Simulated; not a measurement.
# C₂H₅NSeSi: a spread of methods and bases, part 2 of 2

Gaussian basis; the settings change from run to run.

## 7. B2GP-PLYP/cc-pVTZ

Set apart from the defaults: charge -1, multiplicity 2, atoms shaken by 0.08 Å.

File in.yaml:

```yaml
crystal:
  periodic: [false, false, false]
  atoms:
    - {symbol: C, position_ang: [-0.731392, -1.036897, 0.985027]}
    - {symbol: Si, position_ang: [0.070285, 0.544397, 0.418592]}
    - {symbol: N, position_ang: [-0.225353, 1.099191, -1.006583]}
    - {symbol: C, position_ang: [1.092256, 1.005468, -1.510705]}
    - {symbol: Se, position_ang: [2.157511, 0.107026, -0.275936]}
    - {symbol: H, position_ang: [-0.953570, -1.863271, 0.061427]}
    - {symbol: H, position_ang: [-0.450986, -1.527978, 1.592510]}
    - {symbol: H, position_ang: [-1.966966, -0.967888, 0.927303]}
    - {symbol: H, position_ang: [-0.082543, 1.454559, 1.590551]}
    - {symbol: H, position_ang: [1.382722, 1.156235, -2.477044]}
basis:
  gaussian: {orbitals: cc-pVTZ}
total_charge: -1
magnetization: {spin_polarized: true, initial_magnetization: 1}
hamiltonian: {xc: {name: B2GP-PLYP}}
output: {forces: true}
```

Launch:

```console
dft run in.yaml --threads 4 --pin off --events-out ev --progress --plain --max-ram 10444MiB
```

The log of the run, shortened:

```text
Functional definition: B2GP-PLYP
  name "B2GP-PLYP"
  cite "Karton, Tarnopolsky, Lamère, Schatz & Martin, J. Phys. Chem. A 112, 12868 (2008) doi:10.1021/jp801805p"
  cite "Becke, Phys. Rev. A 38, 3098 (1988) doi:10.1103/PhysRevA.38.3098"
  cite "Lee, Yang & Parr, Phys. Rev. B 37, 785 (1988) doi:10.1103/PhysRevB.37.785"
[...]
1389 factors; integrals over basis functions are off by at most 1.2e-3 eV
[...]
mean field -76838.93002605 eV, -2823.7785951598 hartree, gradient 4.9e-6 eV, S^2 0.761477; 0 other end points of the search recorded, 0 dependent functions left out
17 core orbitals not correlated: weight in the atoms' cores, before any rotation towards them, 1.000 or more for the frozen orbitals, at most 0.000 for the correlated occupied ones
reference -76838.93015395 eV, -2823.7785998603 hartree; 20, 19 occupied and 200, 201 virtual orbitals, 1389 factors
[...]
Atom 0 at    -0.731392    -1.036897     0.985027 Å, force   -11.259305     8.069625   -17.505318 eV/Å
Atom 1 at     0.070285     0.544397     0.418592 Å, force     0.031350    -1.908430     4.763240 eV/Å
Atom 2 at    -0.225353     1.099191    -1.006583 Å, force    -0.496872     2.150775    -5.540461 eV/Å
Atom 3 at     1.092256     1.005468    -1.510705 Å, force    -2.427345     0.794886     1.426353 eV/Å
Atom 4 at     2.157511     0.107026    -0.275936 Å, force     2.676292    -1.103607     1.040669 eV/Å
Atom 5 at    -0.953570    -1.863271     0.061427 Å, force     1.753077     2.164150     1.720071 eV/Å
Atom 6 at    -0.450986    -1.527978     1.592510 Å, force     6.321626   -11.012921    14.821104 eV/Å
Atom 7 at    -1.966966    -0.967888     0.927303 Å, force     2.793295     0.553734     1.345363 eV/Å
Atom 8 at    -0.082543     1.454559     1.590551 Å, force     0.042242     0.072362     0.391214 eV/Å
Atom 9 at     1.382722     1.156235    -2.477044 Å, force     0.565639     0.219427    -2.462235 eV/Å
Dipole moment:     0.285017    -0.453713     0.334595 e Å
```

It took 10 s on 4 threads of AMD EPYC 9R45, shared host; peak memory 1.2 GiB.

Largest force 22.323 eV/Å, ⟨S²⟩ 0.761.

## 8. revPBE/def2-mTZVP

Options: D4 dispersion.

File in.yaml:

```yaml
crystal:
  periodic: [false, false, false]
  atoms:
    - {symbol: C, position_ang: [-0.879244, -1.122845, 0.844500]}
    - {symbol: Si, position_ang: [0.043112, 0.431424, 0.446712]}
    - {symbol: N, position_ang: [-0.247085, 1.084512, -1.165650]}
    - {symbol: C, position_ang: [0.949895, 0.964250, -1.567675]}
    - {symbol: Se, position_ang: [2.218300, 0.192473, -0.291769]}
    - {symbol: H, position_ang: [-0.749001, -1.859862, 0.050473]}
    - {symbol: H, position_ang: [-0.519816, -1.551228, 1.783221]}
    - {symbol: H, position_ang: [-1.945419, -0.904898, 0.953155]}
    - {symbol: H, position_ang: [-0.106371, 1.459350, 1.505413]}
    - {symbol: H, position_ang: [1.318529, 1.255524, -2.555479]}
basis:
  gaussian: {orbitals: def2-mTZVP}
hamiltonian: {xc: {name: revPBE}, dispersion: d4}
```

The command is unchanged.

The log of the run:

```text
Functional definition: revPBE
  name "revPBE"
  cite "Zhang & Yang, Phys. Rev. Lett. 80, 890 (1998) doi:10.1103/PhysRevLett.80.890"
  cite "Perdew, Burke & Ernzerhof, Phys. Rev. Lett. 77, 3865 (1996) doi:10.1103/PhysRevLett.77.3865"
  parameter kappa = 1.245
  parameter beta = 0.06672455060314922
  exchange = pbe_x(kappa = kappa, mu = beta*pi^2/3)
  correlation = pbe_c(beta = beta)
1310 factors; their error is unknown
mean field evaluation 1: about -76842.2127 eV, gradient 1.0e2 eV
mean field evaluation 2: about -76628.3782 eV, gradient 2.4e2 eV
mean field evaluation 4: about -76859.4977 eV, gradient 5.3e1 eV
mean field evaluation 8: about -76866.2295 eV, gradient 3.8e-1 eV
mean field evaluation 16: about -76866.1622 eV, gradient 1.2e-3 eV
mean field -76866.16218694 eV, -2824.7793586140 hartree, gradient 3.4e-5 eV, S^2 0.000000; 0 other end points of the search recorded, 0 dependent functions left out
reference -76866.16224036 eV, -2824.7793605771 hartree; 36, 36 occupied and 94, 94 virtual orbitals, 1310 factors
Total energy: -76866.94785104 eV, -2824.8082312370 hartree
```

Run time: 0.45 s. Hardware: 4 threads of AMD EPYC 9R45, shared host.

## 9. revPBE0/STO-3G

Set apart from the defaults: multiplicity 3, atoms shaken by 0.08 Å, D4 dispersion, high accuracy.

File in.yaml:

```yaml
crystal:
  periodic: [false, false, false]
  atoms:
    - {symbol: C, position_ang: [-0.897865, -1.168407, 0.947126]}
    - {symbol: Si, position_ang: [-0.035275, 0.377257, 0.264020]}
    - {symbol: N, position_ang: [-0.200866, 1.027192, -1.154344]}
    - {symbol: C, position_ang: [0.868801, 1.005856, -1.493433]}
    - {symbol: Se, position_ang: [2.155173, 0.168025, -0.242176]}
    - {symbol: H, position_ang: [-0.846020, -1.927486, 0.044502]}
    - {symbol: H, position_ang: [-0.538671, -1.589694, 1.732273]}
    - {symbol: H, position_ang: [-1.884053, -0.902647, 0.974327]}
    - {symbol: H, position_ang: [-0.175601, 1.464799, 1.569737]}
    - {symbol: H, position_ang: [1.342114, 1.453143, -2.516895]}
basis:
  gaussian: {orbitals: STO-3G}
magnetization: {spin_polarized: true, initial_magnetization: 2}
hamiltonian: {xc: {name: revPBE0}, dispersion: d4}
accuracy: high
output: {forces: true}
```

Launched as before.

The log of the run, shortened:

```text
Functional definition: revPBE0
  name "revPBE0"
  cite "Zhang & Yang, Phys. Rev. Lett. 80, 890 (1998) doi:10.1103/PhysRevLett.80.890"
  cite "Adamo & Barone, J. Chem. Phys. 110, 6158 (1999) doi:10.1063/1.478522"
  cite "Perdew, Burke & Ernzerhof, Phys. Rev. Lett. 77, 3865 (1996) doi:10.1103/PhysRevLett.77.3865"
[...]
906 factors; integrals over basis functions are off by at most 3.8e-9 eV
[...]
mean field -75997.03084951 eV, -2792.8393710819 hartree, gradient 1.7e-8 eV, S^2 2.005726; 4 other end points of the search recorded, 0 dependent functions left out
[...]
reference -75997.03085189 eV, -2792.8393711695 hartree; 37, 35 occupied and 10, 12 virtual orbitals, 906 factors
Total energy: -75997.68127427 eV, -2792.8632737508 hartree
Atom 0 at    -0.897865    -1.168407     0.947126 Å, force     0.204193     1.302459   -11.164722 eV/Å
Atom 1 at    -0.035275     0.377257     0.264020 Å, force    -1.158592    -1.620869    13.637097 eV/Å
Atom 2 at    -0.200866     1.027192    -1.154344 Å, force   -27.139395     2.039984     4.326206 eV/Å
Atom 3 at     0.868801     1.005856    -1.493433 Å, force    30.046345     2.546781   -17.059972 eV/Å
Atom 4 at     2.155173     0.168025    -0.242176 Å, force    -0.118111    -0.042010     0.158332 eV/Å
Atom 5 at    -0.846020    -1.927486     0.044502 Å, force    -0.074625     1.382491     2.400202 eV/Å
Atom 6 at    -0.538671    -1.589694     1.732273 Å, force     2.928870    -3.016189     6.657120 eV/Å
Atom 7 at    -1.884053    -0.902647     0.974327 Å, force    -3.642549     0.557514     0.950663 eV/Å
Atom 8 at    -0.175601     1.464799     1.569737 Å, force     0.213652    -2.062667    -2.955568 eV/Å
Atom 9 at     1.342114     1.453143    -2.516895 Å, force    -1.259788    -1.087493     3.050642 eV/Å
Dipole moment:    -0.232932    -0.110039     0.103701 e Å
```

Wall time 1.5 s (4 threads of AMD EPYC 9R45, shared host); peak memory 0.31 GiB.

Largest force 34.646 eV/Å, dipole 1.33 D, ⟨S²⟩ 2.006.

## 10. SPW92/def2-SVPD

Set apart from the defaults: unrestricted orbitals, atoms shaken by 0.03 Å.

File in.yaml:

```yaml
crystal:
  periodic: [false, false, false]
  atoms:
    - {symbol: C, position_ang: [-0.874402, -1.137171, 0.865032]}
    - {symbol: Si, position_ang: [0.015732, 0.425860, 0.433652]}
    - {symbol: N, position_ang: [-0.225871, 1.089609, -1.177439]}
    - {symbol: C, position_ang: [0.961345, 0.919171, -1.573198]}
    - {symbol: Se, position_ang: [2.255690, 0.177069, -0.300168]}
    - {symbol: H, position_ang: [-0.742896, -1.860390, 0.092582]}
    - {symbol: H, position_ang: [-0.528269, -1.530665, 1.801242]}
    - {symbol: H, position_ang: [-1.913432, -0.928897, 0.915124]}
    - {symbol: H, position_ang: [-0.037081, 1.447057, 1.563387]}
    - {symbol: H, position_ang: [1.323491, 1.248446, -2.554926]}
basis:
  gaussian: {orbitals: def2-SVPD}
magnetization: {spin_polarized: true, initial_magnetization: 0}
hamiltonian: {xc: {name: SPW92}}
output: {forces: true}
```

The command is unchanged.

The log of the run, shortened:

```text
Functional definition: SPW92
  name "SPW92"
  cite "Dirac, Proc. Camb. Phil. Soc. 26, 376 (1930) doi:10.1017/S0305004100016108"
  cite "Slater, Phys. Rev. 81, 385 (1951) doi:10.1103/PhysRev.81.385"
  cite "Perdew & Wang, Phys. Rev. B 45, 13244 (1992) doi:10.1103/PhysRevB.45.13244"
[...]
1512 factors; their error is unknown
[...]
mean field -76703.44216278 eV, -2818.7995080215 hartree, gradient 4.9e-5 eV, S^2 0.000000; 0 other end points of the search recorded, 0 dependent functions left out
[...]
reference -76703.44221826 eV, -2818.7995100607 hartree; 36, 36 occupied and 129, 129 virtual orbitals, 1512 factors
Total energy: -76703.44221826 eV, -2818.7995100607 hartree
Atom 0 at    -0.874402    -1.137171     0.865032 Å, force     0.990743     1.187911    -0.414832 eV/Å
Atom 1 at     0.015732     0.425860     0.433652 Å, force     0.601426     0.012269     0.707413 eV/Å
Atom 2 at    -0.225871     1.089609    -1.177439 Å, force    -1.131382    -0.057143     0.321639 eV/Å
Atom 3 at     0.961345     0.919171    -1.573198 Å, force     0.993528     0.139780     0.073878 eV/Å
Atom 4 at     2.255690     0.177069    -0.300168 Å, force    -0.564975    -0.004764    -0.085183 eV/Å
Atom 5 at    -0.742896    -1.860390     0.092582 Å, force     0.319899    -1.067623    -1.068181 eV/Å
Atom 6 at    -0.528269    -1.530665     1.801242 Å, force     0.384626    -0.427514     1.083070 eV/Å
Atom 7 at    -1.913432    -0.928897     0.915124 Å, force    -1.793414     0.368135     0.257976 eV/Å
Atom 8 at    -0.037081     1.447057     1.563387 Å, force    -0.097199    -0.153663    -0.351953 eV/Å
Atom 9 at     1.323491     1.248446    -2.554926 Å, force     0.296748     0.002611    -0.523826 eV/Å
Dipole moment:    -0.157107    -0.240865     0.227152 e Å
```

It took 0.7 s on 4 threads of AMD EPYC 9R45, shared host; peak memory 0.28 GiB.

Largest force 1.849 eV/Å, dipole 1.76 D, ⟨S²⟩ 0.000.

## 11. The runs in one table

| level | charge | multiplicity | geometry | functions | energy (eV) | time |
| --- | --- | --- | --- | --- | --- | --- |
| B97M-V/cc-pVTZ-DK | 0 | 1 | shaken | 237 | -77643.596 | 3 s |
| r2SCAN0/def2-SVPD | 0 | 1 | relaxed | 165 | -76856.480 | 0.8 s |
| r2SCAN0/cc-pVTZ | 1 | 2 | shaken | 237 | -76863.040 | 24 s |
| wB97/def2-SVP | 0 | 1 | relaxed | 117 | -76862.871 | 1.2 s |
| B2GP-PLYP/def2-SVP | 0 | 1 | relaxed | 117 | -76835.813 | 2.9 s |
| B2GP-PLYP/cc-pVTZ | -1 | 2 | shaken | 237 | -76848.950 | 10 s |
| revPBE/def2-mTZVP | 0 | 1 | relaxed | 130 | -76866.948 | 0.45 s |
| revPBE0/STO-3G | 0 | 3 | shaken | 47 | -75997.681 | 1.5 s |
| SPW92/def2-SVPD | 0 | 1 | shaken | 165 | -76703.442 | 0.7 s |

## 12. Outcome

The summary covers parts 1 to 2.

```
                                         quantity                      value
                                             runs                          9
                                         quickest  revPBE/def2-mTZVP, 0.45 s
                                          slowest      r2SCAN0/cc-pVTZ, 24 s
spread of total energies, same state and geometry                    31.1 eV
                  dipole, same state and geometry             1.51 to 1.51 D
```

In words: r2SCAN0/cc-pVTZ took 52 times as long as revPBE/def2-mTZVP. The jobs differ in tasks and options as well as level. The totals spread over 31 eV; they can't be compared across methods or bases. At the PBE0-D4/def2-TZVP geometry and in the same state, the sound runs without point charges leave forces up to 0.56 eV/Å (B2GP-PLYP/def2-SVP), against 1.8 eV/Å where the atoms were moved.
